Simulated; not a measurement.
# Tb in [Xe] 4f9 6s2: an all-electron calculation

Aim: the levels, the sizes of the orbitals and the parts of the energy of neutral terbium.

Method: scalar-relativistic Kohn-Sham, PBE, spin-polarised, spherical densities, finite nucleus; open shells are filled with parallel spins first. Code: a radial shooting solver on a logarithmic mesh, Libxc functionals.

**1. The system**

- element: terbium (Z = 65)
- charge: 0
- electrons: 65
- configuration: [Xe] 4f9 6s2
- nuclear rms radius: 5.06 fm

The outer shells:

Tb
```
[Xe] core
4f [↑↓][↑↓][↑ ][↑ ][↑ ][↑ ][↑ ]
6s [↑↓]
```

**2. The run**

The run's settings:

```text
Z 65
configuration [Xe] 4f9 6s2
relativity scalar-relativistic
functional pbe,pbe
spin polarised
nucleus finite rms 5.06 fm
c 137.035999084
```

What does the calculation give?

**Answer**, as computed:

| quantity | value |
| --- | --- |
| total energy | -11708.1829 hartree |
| exchange-correlation share of it | 2.19 % |
| −T/E | 1.0761 |
| highest occupied level | 4f down, -0.896 eV |
| most extended occupied level | 6s down, <r> = 4.22 bohr |
| radius at density 0.001 e/bohr³ | 5.19 bohr |
| maxima of the radial density | 4 |
| ionisation energy, NIST | 5.864 (exp.) eV |

What this shows: The radial density shows 4 maxima for 6 occupied principal shells; where shells overlap, one shows as a shoulder or not at all. −T/E is 1.076: with relativity the kinetic term as defined here no longer equals −E. The top level binds by 0.896 eV, 15 % of the NIST ionisation energy of 5.864 eV; the potential of a semilocal functional falls off too fast, so its top eigenvalue is too shallow. Open shells are spherical and high-spin; term and fine-structure splittings are not resolved. Spin-orbit splitting is averaged out at the scalar-relativistic level.

**Sources of the measured values.**

NIST reports: ionisation energy of Tb 5.8638 ± 0.0006 eV.

Cost: the run behind this took 0.45 s (wall time) on one thread (processor not recorded).
